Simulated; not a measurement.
**Al2O3: a line through an energy map**

Aim: follow the energy of Al₂O₃ (P-6m2, No. 187; 5 atoms in the cell) along one coordinate, lattice constant c, with the other held at lattice constant a (and b) = 2.765 Å.

Program: an electronic-structure code. Level of theory: DFT LDA+D3(BJ), scalar-relativistic, plane waves, PAW. These are calculated values, not measurements.

17 further runs of the same task are left out: 17 set aside as unsound or not needed.

### Step 1. The structure to begin with

It takes space group P-6m2 (No. 187, hexagonal). The conventional cell has a = 2.822 Å, b = 2.822 Å, c = 6.940 Å, α = 90.00°, β = 90.00°, γ = 120.00°. Around Al (site symmetry 3m) lie 6 O at 1.76 to 2.12 Å. O (site symmetry 3m) is surrounded by 3 Al at 1.76 Å. O (site symmetry -6m2) has 6 Al at 2.12 Å as nearest neighbours.

As a file:

```cif
data_structure
_symmetry_space_group_name_H-M 'P 1'
_symmetry_Int_Tables_number 1
_cell_length_a 2.8217
_cell_length_b 2.8217
_cell_length_c 6.9395
_cell_angle_alpha 90.000
_cell_angle_beta 90.000
_cell_angle_gamma 120.000
_cell_volume 47.85
loop_
_atom_site_label
_atom_site_type_symbol
_atom_site_fract_x
_atom_site_fract_y
_atom_site_fract_z
_atom_site_occupancy
Al1 Al 0.00000 0.00000 0.19655 1
Al2 Al 0.00000 0.00000 0.80345 1
O1 O 0.33333 0.66667 0.29317 1
O2 O 0.66667 0.33333 0.00000 1
O3 O 0.33333 0.66667 0.70683 1
```

It goes back to an entry of the Materials Project, which need not be the stable form.

It is the result of an earlier relaxation at this level (volume 9.57 Å³/atom; gap on the mesh: 4.79 eV).

### Step 2. Plan of the line

The energy is mapped over the lattice constants a and c of the conventional cell.

- lattice constant a (and b): 7 values from 2.737 to 2.906 Å
- lattice constant c: 7 values from 6.315 to 7.564 Å

Nothing else is relaxed (fractional coordinates fixed). Energies count from the relaxed crystal. Points are written as (first, second).

### Step 3. Point (2.765 Å, 6.315 Å)

input.yaml reads:

```yaml
crystal:
  lattice:
    - [2.7653, 0.0, 0.0]
    - [-1.38265, 2.3948200491, 0.0]
    - [0.0, 0.0, 6.315]
  atoms:
    - { symbol: Al, position: [0.0, 0.0, 0.1965477898] }
    - { symbol: Al, position: [0.0, 0.0, 0.8034522102] }
    - { symbol: O, position: [0.3333333333, 0.6666666667, 0.2931655293] }
    - { symbol: O, position: [0.6666666667, 0.3333333333, 0.0] }
    - { symbol: O, position: [0.3333333333, 0.6666666667, 0.7068344707] }
basis:
  ecutwfc: 520.0
kpoints:
  mp_grid: { grid: [9, 9, 4] }
hamiltonian:
  xc: lda
  pseudopotentials: { kind: paw, paw: { folder: soft_1 } }
  dispersion: d3bj
scf:
  occupations: { method: gaussian, width: 0.05 }
output:
  forces: true
  stress: true
  eigenvalues: true
```

Run with:

```
$ dft run input.yaml --threads 1 --pin off --max-ram 2048MiB --backend cpu --events-out ev --progress --plain --runs-dir out
```

Output:

```text
Warning: <dir> the record states the generating functional pbe (its physics header spells it `PBE`), which answers neither for hamiltonian.xc's functional nor for the lda family's — results may be inconsistent (PPs are generated against a specific XC)
Warning: <dir> the record states the generating functional pbe (its physics header spells it `PBE`), which answers neither for hamiltonian.xc's functional nor for the lda family's — results may be inconsistent (PPs are generated against a specific XC)
Warning: the engine holds no damping parameters fitted to this dispersion correction and functional, so the run takes those fitted to pbe (hamiltonian.dispersion, under Limitations)
Warning: RAYON_NUM_THREADS=1 ignored (pool sized by the plan → 1); use --threads N
Engine: dft, aarch64-unknown-linux-gnu
Pseudopotentials: kind: paw
Pseudopotential: Al, paw, valence charge 3, recommended cutoff 420 eV (normal), <dir>
Pseudopotential: O, paw, valence charge 6, recommended cutoff 420 eV (normal), <dir>
Functional definition: SPW92
  exchange = slater_x
  correlation = pw_c
Crystal: 5 atoms, lattice volume = 41.820 Å³
Basis set: ecut = 520 eV, 1115 PW (Γ)
Bands: 17, of which v1, the nominal top of the filled ones, is band 12 counted from 1 (11 counted from 0)
Symmetry: 12 space group operations
Space group: P-6m2 (ITA 187), of the structure as read, at distance tolerance 3.5e-5 Å
k-points: 36 of 324 (time reversal used)
Non-local potential: Al, projectors of the file, l = 0: 2, l = 1: 2, l = 2: 1
Non-local potential: O, projectors of the file, l = 0: 2, l = 1: 2, l = 2: 1
PAW form: soft (Blöchl's): semilocal exchange-correlation on the pseudo side does not see the compensation charge
PAW frozen core: Al, regenerated for the run's functional, and the local potential with it (the file was generated under x = pbe(κ = 0.804, μ = 0.2195149727645171), c = pbe(β = 0.06672455060314922))
PAW frozen core: O, regenerated for the run's functional, and the local potential with it (the file was generated under x = pbe(κ = 0.804, μ = 0.2195149727645171), c = pbe(β = 0.06672455060314922))
PAW one-centre angular grid: Al, 110 points (default); XC on 64 Gauss nodes
PAW one-centre angular grid: O, 110 points (default); XC on 64 Gauss nodes
Initial density: superposition of atomic densities (chi_scale 0.1, normalization cell, long waves kept (reshape's long-wave potential 0.12 eV rms))
Initial wavefunctions: pseudopotential atomic-orbital guess
Functional: x = slater, c = lda
SCF iter   1: F=—  HF=-2701.733354 eV  |F-HF|=—  |Δ(HF+E_count)|=         —  Δρ=1.43e-1  dr2=7.81e0  ethr=3.10e-3  ⟨swp⟩=6.3  Hψ=3697  notcnv=0
preconditioner: auto → none  [insulator: Δε(μ)=6.797 eV  Ē_g=19.054 eV  σ=0.050 eV  W_gap=1.00  n_scr=4 (ndim 8)  ℏωp=28.1 eV  f_vac=0.000  D(μ)=0.00/eV (n_scr^D=0)  ε∞_Penn≈3.2]
SCF iter   2: F=—  HF=-2699.128383 eV  |F-HF|=—  |Δ(HF+E_count)|=    2.60e0  Δρ=3.70e-2  dr2=3.08e-1  ethr=3.10e-3  ⟨swp⟩=3.3  Hψ=1702  notcnv=0  defer=36
SCF iter   3: F=—  HF=-2699.013783 eV  |F-HF|=—  |Δ(HF+E_count)|=   1.15e-1  Δρ=1.36e-2  dr2=4.25e-2  ethr=1.28e-3  ⟨swp⟩=2.0  Hψ=1035  notcnv=0  defer=36
SCF iter   4: F=—  HF=-2698.999601 eV  |F-HF|=—  |Δ(HF+E_count)|=   1.42e-2  Δρ=1.02e-3  dr2=4.33e-4  ethr=1.77e-4  ⟨swp⟩=3.0  Hψ=1049  notcnv=0  defer=36
SCF iter   5: F=—  HF=-2698.999500 eV  |F-HF|=—  |Δ(HF+E_count)|=   1.01e-4  Δρ=2.71e-4  dr2=1.37e-5  ethr=1.80e-6  ⟨swp⟩=2.2  Hψ=911  notcnv=0
automatic band count: iteration 5 solves 16 bands in place of 17: the levels show a gap, and the empty bands left out lie too high to hold charge; the band table lists the bands solved (type scf.n_extra_bands for more)
SCF iter   6: F=—  HF=-2698.999498 eV  |F-HF|=—  |Δ(HF+E_count)|=   1.94e-6  Δρ=1.00e-4  dr2=3.12e-6  ethr=5.70e-8  ⟨swp⟩=2.1  Hψ=1002  notcnv=0
SCF iter   7: F=-2698.999497 eV  HF=-2698.999497 eV  |F-HF|=1.78e-8  |Δ(HF+E_count)|=   1.05e-6  Δρ=1.70e-5  dr2=4.05e-8  ethr=4.17e-10  ⟨swp⟩=6.1  Hψ=3615  notcnv=0
SCF 1 converged in 7 iterations: F = -2698.999497 eV  dr2 = 4.05e-8
SCF converged after 7 iterations
Free energy (F): -2698.999497 eV
Harris-Foulkes:  -2698.999497 eV  (|F-HF|=1.78e-8)
Internal energy: -2698.999497 eV  (E = F + TS)
E sigma→0 (E₀):  -2698.999497 eV
Fermi energy:    10.481315 eV
--- Per-component energies (eV) ---
  E_band       = 15.998362
  E_kinetic    = 579.226050
  E_local      = -1139.117344  (includes V_loc(G=0)·N_el)
  E_nonlocal   = 188.066774
  E_hartree    = 438.366522
  E_xc         = -294.749791
  E_vxc        = -341.632490  (∫ρ·V_xc dr)
  E_paw        = -1351.242612  (= ΣΔE_a)
  E_vpaw       = -147.277438  (= ΣTr[D̂ρ^β])
  E_aug_tail   = 0.000693  (compensation charges beyond the density's cutoff)
  E_ewald      = -1118.744049
  E_disp       = -1.207937  (pairwise vdW)
  E_core_change = 0.402198  (= ΣΔE_core)
  E_smearing   = -0.000000  (= −TS)
  E_closure    = -0.000000  (closes the sum)
  Σ components = -2698.999497   (vs F -2698.999497, Δ=0.00e0)
--- Forces (eV/Å), atoms counted from 1 ---
  atom   1  Al    -0.00000000    -0.00000000     0.90844664
  atom   2  Al    -0.00000000    -0.00000000    -0.90844664
  atom   3  O     -0.00000000     0.00000000     1.79855301
  atom   4  O      0.00000000    -0.00000000     0.00000000
  atom   5  O      0.00000000     0.00000000    -1.79855301
  max |Σ_I F_I| component: 2.22e-16 eV/Å
--- Stress (GPa, compression-positive) ---
       25.754620       0.000000       0.000000
        0.000000      25.754620       0.000000
        0.000000       0.000000      42.544800
  P = ⅓ Tr σ = 31.3513 GPa (313.513 kbar)
--- Band table (eV; the first three rows and the last of 36) ---
  k-point 0: bands = ["-12.9173", "-10.6270", "-9.3870", "1.9630", "4.2686", "4.9223", "4.9223", "5.9599", "5.9599", "6.3159", "6.3159", "7.8629", "12.9854", "15.5314", "17.9659", "21.2386"]
  k-point 1: bands = ["-12.8926", "-10.7612", "-9.2514", "1.6212", "4.9365", "4.9365", "4.9517", "5.9010", "5.9010", "6.3609", "6.3609", "7.3681", "13.2410", "15.6361", "17.4515", "21.8736"]
  k-point 2: bands = ["-12.8665", "-10.8781", "-9.1341", "1.3591", "4.9514", "4.9514", "5.8503", "5.8503", "6.1231", "6.3178", "6.3971", "6.3971", "13.4965", "15.8166", "16.9201", "22.4489"]
  k-point 35: bands = ["-10.2046", "-9.2190", "-9.1377", "0.3453", "1.0518", "1.7523", "2.8465", "3.3001", "4.3282", "5.4948", "5.6709", "7.9769", "17.6052", "17.8525", "19.9441", "20.1619"]
```

It took 6.9 s on 1 thread of Arm Neoverse N1, shared host; peak memory 0.3 GiB.

Energy on the map's scale: 127 meV/atom.

### Step 4. Grid point (2.765 Å, 6.523 Å)

input.yaml, as its differences from that of step 3:

```diff
@@ -4,3 +4,3 @@
     - [-1.38265, 2.3948200491, 0.0]
-    - [0.0, 0.0, 6.315]
+    - [0.0, 0.0, 6.5231]
   atoms:
```

Run with:

```
$ dft run input.yaml --threads 1 --pin off --max-ram 2048MiB --backend cpu --events-out ev --progress --plain --runs-dir out
```

Output:

```text
Warning: <dir> the record states the generating functional pbe (its physics header spells it `PBE`), which answers neither for hamiltonian.xc's functional nor for the lda family's — results may be inconsistent (PPs are generated against a specific XC)
Warning: <dir> the record states the generating functional pbe (its physics header spells it `PBE`), which answers neither for hamiltonian.xc's functional nor for the lda family's — results may be inconsistent (PPs are generated against a specific XC)
Warning: the engine holds no damping parameters fitted to this dispersion correction and functional, so the run takes those fitted to pbe (hamiltonian.dispersion, under Limitations)
Warning: RAYON_NUM_THREADS=1 ignored (pool sized by the plan → 1); use --threads N
Engine: dft, aarch64-unknown-linux-gnu
Pseudopotentials: kind: paw
Pseudopotential: Al, paw, valence charge 3, recommended cutoff 420 eV (normal), <dir>
Pseudopotential: O, paw, valence charge 6, recommended cutoff 420 eV (normal), <dir>
Functional definition: SPW92
  exchange = slater_x
  correlation = pw_c
Crystal: 5 atoms, lattice volume = 43.199 Å³
Basis set: ecut = 520 eV, 1153 PW (Γ)
Bands: 17, of which v1, the nominal top of the filled ones, is band 12 counted from 1 (11 counted from 0)
Symmetry: 12 space group operations
Space group: P-6m2 (ITA 187), of the structure as read, at distance tolerance 3.5e-5 Å
k-points: 36 of 324 (time reversal used)
Non-local potential: Al, projectors of the file, l = 0: 2, l = 1: 2, l = 2: 1
Non-local potential: O, projectors of the file, l = 0: 2, l = 1: 2, l = 2: 1
PAW form: soft (Blöchl's): semilocal exchange-correlation on the pseudo side does not see the compensation charge
PAW frozen core: Al, regenerated for the run's functional, and the local potential with it (the file was generated under x = pbe(κ = 0.804, μ = 0.2195149727645171), c = pbe(β = 0.06672455060314922))
PAW frozen core: O, regenerated for the run's functional, and the local potential with it (the file was generated under x = pbe(κ = 0.804, μ = 0.2195149727645171), c = pbe(β = 0.06672455060314922))
PAW one-centre angular grid: Al, 110 points (default); XC on 64 Gauss nodes
PAW one-centre angular grid: O, 110 points (default); XC on 64 Gauss nodes
Initial density: superposition of atomic densities (chi_scale 0.1, normalization cell, long waves kept (reshape's long-wave potential 0.14 eV rms))
Initial wavefunctions: pseudopotential atomic-orbital guess
Functional: x = slater, c = lda
SCF iter   1: F=—  HF=-2701.909410 eV  |F-HF|=—  |Δ(HF+E_count)|=         —  Δρ=1.38e-1  dr2=7.53e0  ethr=3.10e-3  ⟨swp⟩=6.4  Hψ=3710  notcnv=0
preconditioner: auto → none  [insulator: Δε(μ)=6.857 eV  Ē_g=18.803 eV  σ=0.050 eV  W_gap=1.00  n_scr=4 (ndim 8)  ℏωp=27.7 eV  f_vac=0.000  D(μ)=0.00/eV (n_scr^D=0)  ε∞_Penn≈3.2]
SCF iter   2: F=—  HF=-2699.423856 eV  |F-HF|=—  |Δ(HF+E_count)|=    2.49e0  Δρ=3.58e-2  dr2=3.09e-1  ethr=3.10e-3  ⟨swp⟩=3.3  Hψ=1681  notcnv=0  defer=36
SCF iter   3: F=—  HF=-2699.312219 eV  |F-HF|=—  |Δ(HF+E_count)|=   1.12e-1  Δρ=1.31e-2  dr2=4.13e-2  ethr=1.29e-3  ⟨swp⟩=2.0  Hψ=1044  notcnv=0  defer=36
SCF iter   4: F=—  HF=-2699.298951 eV  |F-HF|=—  |Δ(HF+E_count)|=   1.33e-2  Δρ=9.32e-4  dr2=5.05e-4  ethr=1.72e-4  ⟨swp⟩=2.9  Hψ=1016  notcnv=0  defer=36
SCF iter   5: F=—  HF=-2699.298825 eV  |F-HF|=—  |Δ(HF+E_count)|=   1.27e-4  Δρ=3.07e-4  dr2=2.04e-5  ethr=2.10e-6  ⟨swp⟩=2.2  Hψ=927  notcnv=0
automatic band count: iteration 5 solves 16 bands in place of 17: the levels show a gap, and the empty bands left out lie too high to hold charge; the band table lists the bands solved (type scf.n_extra_bands for more)
SCF iter   6: F=—  HF=-2699.298820 eV  |F-HF|=—  |Δ(HF+E_count)|=   4.67e-6  Δρ=1.09e-4  dr2=3.01e-6  ethr=8.48e-8  ⟨swp⟩=2.0  Hψ=984  notcnv=0
SCF iter   7: F=-2699.298819 eV  HF=-2699.298819 eV  |F-HF|=2.76e-8  |Δ(HF+E_count)|=   9.05e-7  Δρ=1.75e-5  dr2=5.14e-8  ethr=4.17e-10  ⟨swp⟩=6.1  Hψ=3521  notcnv=0
SCF 1 converged in 7 iterations: F = -2699.298819 eV  dr2 = 5.14e-8
SCF converged after 7 iterations
Free energy (F): -2699.298819 eV
Harris-Foulkes:  -2699.298819 eV  (|F-HF|=2.76e-8)
Internal energy: -2699.298819 eV  (E = F + TS)
E sigma→0 (E₀):  -2699.298819 eV
Fermi energy:    9.937377 eV
--- Per-component energies (eV) ---
  E_band       = 6.460988
  E_kinetic    = 576.368697
  E_local      = -1165.963718  (includes V_loc(G=0)·N_el)
  E_nonlocal   = 187.353168
  E_hartree    = 447.991852
  E_xc         = -293.993384
  E_vxc        = -340.694554  (∫ρ·V_xc dr)
  E_paw        = -1350.632834  (= ΣΔE_a)
  E_vpaw       = -146.585619  (= ΣTr[D̂ρ^β])
  E_aug_tail   = 0.000710  (compensation charges beyond the density's cutoff)
  E_ewald      = -1099.655953
  E_disp       = -1.169555  (pairwise vdW)
  E_core_change = 0.402198  (= ΣΔE_core)
  E_smearing   = -0.000000  (= −TS)
  E_closure    = 0.000000  (closes the sum)
  Σ components = -2699.298819   (vs F -2699.298819, Δ=0.00e0)
--- Forces (eV/Å), atoms counted from 1 ---
  atom   1  Al    -0.00000000    -0.00000000     0.34525957
  atom   2  Al    -0.00000000    -0.00000000    -0.34525957
  atom   3  O      0.00000000    -0.00000000     1.39345649
  atom   4  O      0.00000000    -0.00000000     0.00000000
  atom   5  O      0.00000000    -0.00000000    -1.39345649
  max |Σ_I F_I| component: 2.04e-16 eV/Å
--- Stress (GPa, compression-positive) ---
       21.437826       0.000000       0.000000
        0.000000      21.437826       0.000000
        0.000000       0.000000      27.408193
  P = ⅓ Tr σ = 23.4279 GPa (234.279 kbar)
--- Band table (eV; the first three rows and the last of 36) ---
  k-point 0: bands = ["-13.0852", "-11.0968", "-9.8823", "1.4218", "3.8375", "4.7366", "4.7366", "5.5203", "5.5203", "5.9342", "5.9342", "7.2216", "12.5363", "15.0770", "17.1635", "20.3381"]
  k-point 1: bands = ["-13.0634", "-11.2017", "-9.7804", "1.1440", "4.4459", "4.7506", "4.7506", "5.4765", "5.4765", "5.9643", "5.9643", "6.7548", "12.7965", "15.1391", "16.7087", "20.8878"]
  k-point 2: bands = ["-13.0404", "-11.2961", "-9.6901", "0.9235", "4.7657", "4.7657", "5.4359", "5.4359", "5.4483", "5.8473", "5.9901", "5.9901", "13.0669", "15.2449", "16.2482", "21.4498"]
  k-point 35: bands = ["-10.3953", "-9.6584", "-9.5926", "0.2120", "0.7637", "1.5444", "2.4266", "2.7676", "3.7893", "5.0877", "5.1452", "7.3255", "17.2608", "17.2766", "18.9921", "19.4323"]
```

Run time: 7 s. Hardware: 1 thread of Arm Neoverse N1, shared host; peak memory 0.3 GiB.

Energy on the map's scale: 67 meV/atom.

### Step 5. Grid point (2.765 Å, 6.731 Å)

input.yaml, as its differences from that of step 4:

```diff
@@ -4,3 +4,3 @@
     - [-1.38265, 2.3948200491, 0.0]
-    - [0.0, 0.0, 6.5231]
+    - [0.0, 0.0, 6.7313]
   atoms:
@@ -25 +25,5 @@
   eigenvalues: true
+  write_density: true
+  write_potential: true
+  elf: true
+  volumetric_format: npy
```

Run with:

```
$ dft run input.yaml --threads 1 --pin off --max-ram 2048MiB --backend cpu --events-out ev --progress --plain --runs-dir out
```

Output:

```text
[... 35 lines left out ...]
SCF 1 converged in 7 iterations: F = -2699.476666 eV  dr2 = 6.15e-8
SCF converged after 7 iterations
Free energy (F): -2699.476666 eV
Harris-Foulkes:  -2699.476666 eV  (|F-HF|=8.60e-9)
Internal energy: -2699.476666 eV  (E = F + TS)
E sigma→0 (E₀):  -2699.476666 eV
Fermi energy:    9.408192 eV
--- Per-component energies (eV) ---
  E_band       = -2.382207
  E_kinetic    = 573.697467
  E_local      = -1192.569906  (includes V_loc(G=0)·N_el)
  E_nonlocal   = 186.695452
  E_hartree    = 457.761015
  E_xc         = -293.282158
  E_vxc        = -339.811523  (∫ρ·V_xc dr)
  E_paw        = -1350.045731  (= ΣΔE_a)
  E_vpaw       = -145.916089  (= ΣTr[D̂ρ^β])
  E_aug_tail   = 0.000673  (compensation charges beyond the density's cutoff)
  E_ewald      = -1081.002359
  E_disp       = -1.133317  (pairwise vdW)
  E_core_change = 0.402198  (= ΣΔE_core)
  E_smearing   = -0.000000  (= −TS)
  E_closure    = 0.000000  (closes the sum)
  Σ components = -2699.476666   (vs F -2699.476666, Δ=0.00e0)
--- Forces (eV/Å), atoms counted from 1 ---
  atom   1  Al     0.00000000     0.00000000    -0.12667843
  atom   2  Al     0.00000000     0.00000000     0.12667843
  atom   3  O      0.00000000    -0.00000000     0.97728723
  atom   4  O      0.00000000     0.00000000    -0.00000000
  atom   5  O      0.00000000    -0.00000000    -0.97728723
  max |Σ_I F_I| component: 3.70e-16 eV/Å
--- Stress (GPa, compression-positive) ---
       17.886477       0.000000      -0.000000
        0.000000      17.886477       0.000000
       -0.000000       0.000000      14.224214
  P = ⅓ Tr σ = 16.6657 GPa (166.657 kbar)
--- Band table (eV; the first three rows and the last of 36) ---
  k-point 0: bands = ["-13.2358", "-11.5400", "-10.3382", "0.9300", "3.4148", "4.5476", "4.5476", "5.1066", "5.1066", "5.6067", "5.6067", "6.6172", "12.0729", "14.6644", "16.4017", "19.4917", "21.7365"]
  k-point 1: bands = ["-13.2160", "-11.6221", "-10.2623", "0.7029", "3.9558", "4.5619", "4.5619", "5.0740", "5.0740", "5.6252", "5.6252", "6.1800", "12.3402", "14.6736", "16.0152", "19.9608", "21.7190"]
  k-point 2: bands = ["-13.1952", "-11.6981", "-10.1936", "0.5175", "4.5777", "4.5777", "4.8066", "5.0416", "5.0416", "5.4006", "5.6420", "5.6420", "12.6299", "14.6779", "15.6493", "20.4224", "21.7803"]
  k-point 35: bands = ["-10.5523", "-10.0796", "-10.0263", "0.1019", "0.4963", "1.3776", "2.0227", "2.2716", "3.2997", "4.6641", "4.6924", "6.7177", "16.5793", "16.9517", "18.0608", "18.8777", "19.5518"]
```

Run time: 10 s. Hardware: 1 thread of Arm Neoverse N1, shared host; peak memory 0.31 GiB.

Density in a lattice plane of the grid's cell (edges 2.77 and 6.73 Å, at 0.667 of the third edge), which holds O.

Ten even steps from '0' (0.02 e/Å³) to '9' (7.85 e/Å³):
```
0000000000
0000000000
0000000000
0012210000
0147631000
0269841000
0135420000
0001100000
0000000000
0000000000
0000000000
0001100000
0135420000
0269841000
0147631000
0012210000
0000000000
0000000000
0000000000
0000000010
```
Columns run along the first of these edges and rows up along the second, over one cell in 10 and 20 even steps from the bottom left corner. Atoms in the plane (fractional): O at (0.33, 0.29), O at (0.33, 0.71).

ELF in the same plane.

Ten even steps from ' ' (0.01) to '@' (0.83):
```
**::      ..--##%%%%
--..........::==****
..--++**++==::..::..
==%%@@@@@@@@##--  ..
##@@%%**##@@@@++..::
%%@@%%==++@@@@**..--
##@@@@@@@@@@@@++..::
==##@@@@@@@@##--  ..
..::==++==--::      
                    
..::==++==--::      
==##@@@@@@@@##--  ..
##@@@@@@@@@@@@++..::
%%@@%%==++@@@@**..--
##@@%%**##@@@@++..::
==%%@@@@@@@@##--  ..
..--++**++==::..::..
--..........::==****
**::      ..--##%%%%
##--      ..==##@@@@
```
Columns run along the first of these edges and rows up along the second, over one cell in 10 and 20 even steps from the bottom left corner. Atoms in the plane (fractional): O at (0.33, 0.29), O at (0.33, 0.71).

Both are smooth fields of the valence electrons: close to the nuclei they are not physical.

Maxima of ELF outside the ion cores: 0.85 in the shell around O, 0.6 Å from O.

On the map this point reads 31 meV/atom.

(Continued in part 2 of 2.)
